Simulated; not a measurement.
**BePd: response to strain**

BePd is deformed so: equal xx and yy strain of -2 %. What stress and forces result, by LAPW, PAW and all-electron datasets made for the crystal?

Computed with an electronic-structure code (DFT LDA, scalar-relativistic, unless a step's input says otherwise).

## Step 1: The starting structure

It takes space group Pm-3m (No. 221, cubic). Conventional cell: a = 2.813 Å, b = 2.813 Å, c = 2.813 Å, α = 90.00°, β = 90.00°, γ = 90.00°. Around Be (site symmetry m-3m) lie 8 Pd at 2.44 Å. Pd (site symmetry m-3m) has 8 Be at 2.44 Å as nearest neighbours.

Structure file:

```cif
data_structure
_symmetry_space_group_name_H-M 'P 1'
_symmetry_Int_Tables_number 1
_cell_length_a 2.8130
_cell_length_b 2.8130
_cell_length_c 2.8130
_cell_angle_alpha 90.000
_cell_angle_beta 90.000
_cell_angle_gamma 90.000
_cell_volume 22.26
loop_
_atom_site_label
_atom_site_type_symbol
_atom_site_fract_x
_atom_site_fract_y
_atom_site_fract_z
_atom_site_occupancy
Be1 Be 0.00000 0.00000 0.00000 1
Pd1 Pd 0.50000 0.50000 0.50000 1
```

Atoms are numbered in the order of the input: Be1, Pd2.

## Step 2: The deformed structure

Space group Pm-3m before, P4/mmm after.

## Step 3: All-electron LAPW

Contents of input.yaml:

```yaml
crystal:
  lattice:
    - [2.75674, 0.0, 0.0]
    - [0.0, 2.75674, 0.0]
    - [0.0, 0.0, 2.813]
  atoms:
    - { symbol: Be, position: [0.0, 0.0, 0.0] }
    - { symbol: Pd, position: [0.5, 0.5, 0.5] }
kpoints:
  mp_grid: { grid: [12, 12, 12] }
  band_path:
    path:
      - [0.0, 0.0, 0.0]
      - [0.0, 0.5, 0.0]
      - [0.5, 0.5, 0.0]
      - [0.0, 0.0, 0.0]
      - [0.0, 0.0, 0.5]
      - [0.0, 0.5, 0.5]
      - [0.5, 0.5, 0.5]
      - [0.0, 0.0, 0.5]
      - [0.0, 0.5, 0.0]
    npoints: 5
scf:
  occupations: { method: fermi_dirac, width: 0.08 }
hamiltonian:
  xc: lda
  pseudopotentials: { kind: all_electron, lapw: { basis_error: 0.001 } }
output:
  forces: true
  stress: true
  eigenvalues: true
```

Command:

```bash
$ dft run input.yaml --threads 1 --pin off --max-ram 3072MiB --backend cpu --events-out ev --progress --plain --runs-dir out
```

The program printed:

```text
LAPW: plane waves up to 8.345 Å⁻¹, error target 1.0e-3 eV per atom; small_component_spin mean_spin; Be in spheres of 1.025 Å, 4 of its electrons in bands, Dirac shells []; Pd in spheres of 1.378 Å, 28 of its electrons in bands, Dirac shells []
Engine: dft
Pseudopotentials: kind: all_electron
Pseudopotential: Be, LAPW, valence charge 4, Koelling and Harmon's equation, gaussian nucleus
Pseudopotential: Pd, LAPW, valence charge 28, Koelling and Harmon's equation, gaussian nucleus
Functional definition: SPW92
  exchange = slater_x
  correlation = pw_c
Crystal: 2 atoms, lattice volume = 21.378 Å³
Basis set: ecut = 265.3433645240331 eV, 203 PW (Γ), exchange–correlation at level 2
Bands: 20, of which v1, the nominal top of the filled ones, is band 16 counted from 1 (15 counted from 0)
Symmetry: 16 space group operations
Space group: P4/mmm (ITA 123), of the structure as read, at distance tolerance 2.8e-5 Å
k-points: 196 of 1728
Non-local potential: Be, projectors of the file, none
Non-local potential: Pd, projectors of the file, none
Initial density: superposition of atomic densities (chi_scale 0.1, normalization cell, long waves kept (reshape's long-wave potential 0.00 eV rms))
Initial wavefunctions: plane waves of lowest kinetic energy (no species holds an atomic orbital)
Functional: x = slater, c = lda
iter 1 solved again at ethr=9.28e-3 eV; its pass at ethr=1.00e-1 eV (dr2=2.97e0 eV) is discarded
SCF iter   1: F=—  HF=-137580.485262 eV  |F-HF|=—  |Δ(HF+E_count)|=         —  Δρ=1.03e-1  dr2=2.97e0  ethr=9.28e-3  ⟨swp⟩=2.0  Hψ=25105  notcnv=0
preconditioner: auto → none  [metal: Δε(μ)=0.015 eV  Ē_g=9.973 eV  σ=0.080 eV  W_gap=0.05  n_scr=6 (ndim 8)  ℏωp=27.8 eV  f_vac=0.000  D(μ)=0.80/eV (n_scr^D=6)  sad-step TF]
iter 2 solved again at ethr=8.48e-4 eV; its pass at ethr=9.28e-3 eV (dr2=2.71e-1 eV) is discarded
SCF iter   2: F=—  HF=-137578.998415 eV  |F-HF|=—  |Δ(HF+E_count)|=    1.49e0  Δρ=3.51e-2  dr2=2.71e-1  ethr=8.48e-4  ⟨swp⟩=2.0  Hψ=19253  notcnv=0
SCF iter   3: F=—  HF=-137577.264737 eV  |F-HF|=—  |Δ(HF+E_count)|=    1.73e0  Δρ=6.93e-3  dr2=1.12e-2  ethr=8.47e-4  ⟨swp⟩=2.6  Hψ=10727  notcnv=0
SCF iter   4: F=—  HF=-137577.246830 eV  |F-HF|=—  |Δ(HF+E_count)|=         —  Δρ=2.43e-3  dr2=1.09e-3  ethr=3.49e-5  ⟨swp⟩=2.0  Hψ=10893  notcnv=0
the basis was enlarged: its passes take 109.8 KiB over the memory plan, 1 of 1 planned eigensolver slots
SCF iter   5: F=—  HF=-137577.246179 eV  |F-HF|=—  |Δ(HF+E_count)|=   6.51e-4  Δρ=6.98e-4  dr2=1.51e-4  ethr=3.42e-6  ⟨swp⟩=2.0  Hψ=10842  notcnv=0
SCF iter   6: F=—  HF=-137577.246091 eV  |F-HF|=—  |Δ(HF+E_count)|=   8.74e-5  Δρ=2.12e-4  dr2=1.43e-5  ethr=4.73e-7  ⟨swp⟩=2.0  Hψ=10841  notcnv=0
SCF iter   7: F=—  HF=-137577.246085 eV  |F-HF|=—  |Δ(HF+E_count)|=   6.27e-6  Δρ=1.04e-5  dr2=3.28e-8  ethr=4.48e-8  ⟨swp⟩=2.1  Hψ=10869  notcnv=0
SCF iter   8: F=-137577.246085 eV  HF=-137577.246085 eV  |F-HF|=1.25e-9  |Δ(HF+E_count)|=   3.10e-8  Δρ=1.52e-6  dr2=6.39e-10  ethr=1.02e-10  ⟨swp⟩=2.9  Hψ=11545  notcnv=0
SCF 1 converged in 8 iterations: F = -137577.246085 eV  dr2 = 6.39e-10
NSCF: frozen V_eff on 41 k-points
SCF converged after 8 iterations
Free energy (F): -137577.246085 eV
Harris-Foulkes:  -137577.246085 eV  (|F-HF|=1.25e-9)
Internal energy: -137577.229608 eV  (E = F + TS)
E sigma→0 (E₀):  -137577.237847 eV
Entropy (-TS):   -0.016477 eV (-8.238 meV/atom)
Fermi energy:    18.876948 eV
--- Per-component energies (eV) ---
  E_band       = -3384.679851
  E_kinetic    = 143518.094576
  E_xc         = -3868.116780
  E_electrostatic = -277227.207404  (all electrons and nuclei)
  E_smearing   = -0.016477  (= −TS)
  E_closure    = 0.000000  (closes the sum)
  E_atoms      = -137566.673508  (free atoms, spherical and without spin; not in F)
  Σ components = -137577.246085   (vs F -137577.246085, Δ=0.00e0)
  Basis errors (estimates in eV, not in F): energy 1.6e-4 per atom: plane waves 1.1e-4 (8.2e-5 summed), levels above the bands 2.4e-40, relativity 3.5e-9, radial functions 4.5e-5, core shells 5.3e-8; eigenvalues (radial functions only) 4.5e-6; not estimated: angular momenta, meshes, grids; target (lapw.basis_error) 1.0e-3; muffin-tin radii Be 1.025 Å, Pd 1.378 Å
--- Forces (eV/Å), atoms counted from 1 ---
  atom   1  Be     0.00000000     0.00000000     0.00000000
  atom   2  Pd     0.00000000    -0.00000000     0.00000000
  max |Σ_I F_I| component: 9.86e-32 eV/Å
--- Stress (GPa, compression-positive) ---
       -0.138225       0.000000       0.000000
        0.000000      -0.138225       0.000000
        0.000000       0.000000      -1.249183
  P = ⅓ Tr σ = -0.5085 GPa (-5.085 kbar)
--- Band table (eV; the first three rows and the last of 196) ---
  k-point 0: bands = ["-307.1092", "-307.1054", "-307.0924", "-307.0924", "-307.0892", "-80.1514", "-66.4990", "-32.2083", "-32.1974", "-32.1974", "8.9142", "12.9213", "12.9854", "16.4320", "16.4320", "16.5298", "23.8231", "24.4205", "24.4205", "33.4301"]
  k-point 1: bands = ["-307.1092", "-307.1054", "-307.0924", "-307.0924", "-307.0892", "-80.1514", "-66.4980", "-32.2207", "-32.1964", "-32.1964", "9.0477", "12.9508", "13.0508", "16.3004", "16.3004", "16.5387", "23.3590", "24.6777", "24.6777", "33.3989"]
  k-point 2: bands = ["-307.1092", "-307.1054", "-307.0924", "-307.0924", "-307.0892", "-80.1513", "-66.4955", "-32.2545", "-32.1935", "-32.1935", "9.4290", "13.0324", "13.2340", "15.9691", "15.9691", "16.5630", "22.2568", "25.3848", "25.3848", "32.7118"]
  k-point 195: bands = ["-307.1092", "-307.1054", "-307.0924", "-307.0924", "-307.0892", "-80.1498", "-66.4484", "-32.3786", "-32.3786", "-32.3424", "12.0874", "12.1620", "12.1620", "17.5874", "17.7109", "23.8369", "24.5269", "24.5586", "24.5586", "25.7403"]
```

It took 17 s on 1 thread of Intel Xeon 6975P-C (Granite Rapids), shared host; peak memory 0.55 GiB.

This run gives: pressure -0.51 GPa; no gap.

## Step 4: PAW with frozen cores

Contents of input.yaml:

```yaml
crystal:
  lattice:
    - [2.75674, 0.0, 0.0]
    - [0.0, 2.75674, 0.0]
    - [0.0, 0.0, 2.813]
  atoms:
    - { symbol: Be, position: [0.0, 0.0, 0.0] }
    - { symbol: Pd, position: [0.5, 0.5, 0.5] }
kpoints:
  mp_grid: { grid: [12, 12, 12] }
scf:
  occupations: { method: fermi_dirac, width: 0.08 }
hamiltonian:
  xc: lda
  pseudopotentials: { kind: paw }
output:
  forces: true
  stress: true
  eigenvalues: true
  efg: { contact_densities: true }
```

Command:

```bash
$ dft run input.yaml --threads 1 --pin off --max-ram 3072MiB --backend cpu --events-out ev --progress --plain --runs-dir out
```

The program printed:

```text
Pd: output.efg is read without spin–orbit coupling, which moves field gradients at and beside such atoms by some per cent and up to a factor of two; PAW files take it under magnetization.noncollinear and magnetization.spin_orbit
Engine: dft
Pseudopotentials: kind: paw
Pseudopotential: Be, paw, valence charge 2, recommended cutoff 420 eV (normal)
Pseudopotential: Pd, paw, valence charge 18, recommended cutoff 420 eV (normal)
Functional definition: SPW92
  exchange = slater_x
  correlation = pw_c
Crystal: 2 atoms, lattice volume = 21.378 Å³
Basis set: ecut = 420 eV, 437 PW (Γ)
Bands: 14, of which v1, the nominal top of the filled ones, is band 10 counted from 1 (9 counted from 0)
Symmetry: 16 space group operations
Space group: P4/mmm (ITA 123), of the structure as read, at distance tolerance 2.8e-5 Å
k-points: 196 of 1728
Non-local potential: Be, projectors of the file, l = 0: 2, l = 1: 2, l = 2: 1
Non-local potential: Pd, projectors of the file, l = 0: 2, l = 1: 2, l = 2: 2, l = 3: 1
PAW form: soft (Blöchl's): semilocal exchange-correlation on the pseudo side does not see the compensation charge
PAW frozen core: Be, regenerated for the run's functional, and the local potential with it (the file was generated under x = pbe(κ = 0.804, μ = 0.2195149727645171), c = pbe(β = 0.06672455060314922))
PAW frozen core: Pd, regenerated for the run's functional, and the local potential with it (the file was generated under x = pbe(κ = 0.804, μ = 0.2195149727645171), c = pbe(β = 0.06672455060314922))
PAW one-centre angular grid: Be, 110 points (default); XC on 64 Gauss nodes
PAW one-centre angular grid: Pd, 590 points (default); XC on 64 Gauss nodes
Initial density: superposition of atomic densities (neutral atoms: chi_scale 0, normalization atom), corrected by the library's trained network
Initial wavefunctions: pseudopotential atomic-orbital guess
Functional: x = slater, c = lda
SCF iter   1: F=—  HF=-6934.095895 eV  |F-HF|=—  |Δ(HF+E_count)|=         —  Δρ=9.33e-3  dr2=1.54e-2  ethr=1.77e-3  ⟨swp⟩=5.1  Hψ=15600  notcnv=0
preconditioner: auto → none  [metal: Δε(μ)=0.026 eV  Ē_g=11.092 eV  σ=0.080 eV  W_gap=0.08  n_scr=6 (ndim 8)  ℏωp=27.8 eV  f_vac=0.000  D(μ)=0.79/eV (n_scr^D=6)  sad-step TF]
SCF iter   2: F=—  HF=-6934.093172 eV  |F-HF|=—  |Δ(HF+E_count)|=   2.72e-3  Δρ=4.91e-3  dr2=4.40e-3  ethr=7.71e-5  ⟨swp⟩=1.0  Hψ=4312  notcnv=0
SCF iter   3: F=—  HF=-6934.092165 eV  |F-HF|=—  |Δ(HF+E_count)|=   1.01e-3  Δρ=2.21e-4  dr2=4.40e-6  ethr=2.20e-5  ⟨swp⟩=2.5  Hψ=3790  notcnv=0
SCF iter   4: F=—  HF=-6934.092162 eV  |F-HF|=—  |Δ(HF+E_count)|=   3.02e-6  Δρ=4.36e-5  dr2=1.64e-7  ethr=2.20e-8  ⟨swp⟩=2.2  Hψ=4473  notcnv=0
iter 5 did not close the SCF: its close was put off for the readings that it lacked (scf_convergence_deferred on its scf_iter line)
SCF iter   5: F=-6934.092162 eV  HF=-6934.092162 eV  |F-HF|=7.42e-10  |Δ(HF+E_count)|=   8.23e-8  Δρ=6.54e-6  dr2=3.39e-9  ethr=8.19e-10  ⟨swp⟩=2.3  Hψ=4608  notcnv=0
SCF iter   6: F=-6934.092162 eV  HF=-6934.092162 eV  |F-HF|=1.36e-11  |Δ(HF+E_count)|=   1.50e-9  Δρ=1.05e-6  dr2=8.94e-11  ethr=1.69e-11  ⟨swp⟩=1.7  Hψ=8869  notcnv=0
SCF 1 converged in 6 iterations: F = -6934.092162 eV  dr2 = 8.94e-11
SCF converged after 6 iterations
Free energy (F): -6934.092162 eV
Harris-Foulkes:  -6934.092162 eV  (|F-HF|=1.36e-11)
Internal energy: -6934.075670 eV  (E = F + TS)
E sigma→0 (E₀):  -6934.083916 eV
Entropy (-TS):   -0.016492 eV (-8.246 meV/atom)
Fermi energy:    17.522875 eV
--- Per-component energies (eV) ---
  E_band       = -180.611396
  E_kinetic    = 535.862596
  E_local      = -2157.644829  (includes V_loc(G=0)·N_el)
  E_nonlocal   = 225.868450
  E_hartree    = 891.355511
  E_xc         = -189.026162
  E_vxc        = -234.476376  (∫ρ·V_xc dr)
  E_paw        = -3677.442903  (= ΣΔE_a)
  E_vpaw       = -332.932762  (= ΣTr[D̂ρ^β])
  E_aug_tail   = 0.000201  (compensation charges beyond the density's cutoff)
  E_ewald      = -2563.759554
  E_core_change = 0.711021  (= ΣΔE_core)
  E_smearing   = -0.016492  (= −TS)
  E_closure    = 0.000000  (closes the sum)
  Σ components = -6934.092162   (vs F -6934.092162, Δ=0.00e0)
--- Forces (eV/Å), atoms counted from 1 ---
  atom   1  Be    -0.00000000     0.00000000     0.00000000
  atom   2  Pd     0.00000000     0.00000000     0.00000000
  max |Σ_I F_I| component: 5.52e-29 eV/Å
--- Stress (GPa, compression-positive) ---
       -0.096550       0.000000       0.000000
        0.000000      -0.096550       0.000000
        0.000000       0.000000      -1.208999
  P = ⅓ Tr σ = -0.4674 GPa (-4.674 kbar)
--- PAW observables at the nuclei: V_zz in 10²¹ V/m², potentials from the cell's mean, atoms counted from 1 ---
  atom   1  Be V_zz =    -0.019931   η = 0.0000   by run symmetry: allowed
            electrostatic potential = -252.476551 V   contact ρ = 232.487078 e/Å³
  atom   2  Pd V_zz =    +0.857116   η = 0.0000   by run symmetry: allowed
            electrostatic potential = -7251.986266 V   contact ρ = 862114.505333 e/Å³
--- Band table (eV; the first three rows and the last of 196) ---
  k-point 0: bands = ["-67.8853", "-33.5805", "-33.5701", "-33.5701", "7.5624", "11.5751", "11.6393", "15.0784", "15.0784", "15.1760", "22.4707", "23.0681", "23.0681", "32.0722"]
  k-point 1: bands = ["-67.8844", "-33.5929", "-33.5690", "-33.5690", "7.6960", "11.6045", "11.7045", "14.9471", "14.9471", "15.1848", "22.0061", "23.3249", "23.3249", "32.0424"]
  k-point 2: bands = ["-67.8818", "-33.6266", "-33.5662", "-33.5662", "8.0779", "11.6858", "11.8869", "14.6162", "14.6162", "15.2090", "20.9034", "24.0318", "24.0318", "31.3576"]
  k-point 195: bands = ["-67.8346", "-33.7507", "-33.7507", "-33.7142", "10.7417", "10.8163", "10.8163", "16.2323", "16.3554", "22.4833", "23.1767", "23.2080", "23.2080", "24.3868"]
```

Run time: 2.5 s. Hardware: 1 thread of Intel Xeon 6975P-C (Granite Rapids), shared host; peak memory 0.42 GiB.

This run gives: pressure -0.47 GPa; no gap; Vzz Be1 -0.02 (η = 0.00), Pd2 0.86 (η = 0.00) (10²¹ V/m²).

[end of part 1 of 2]
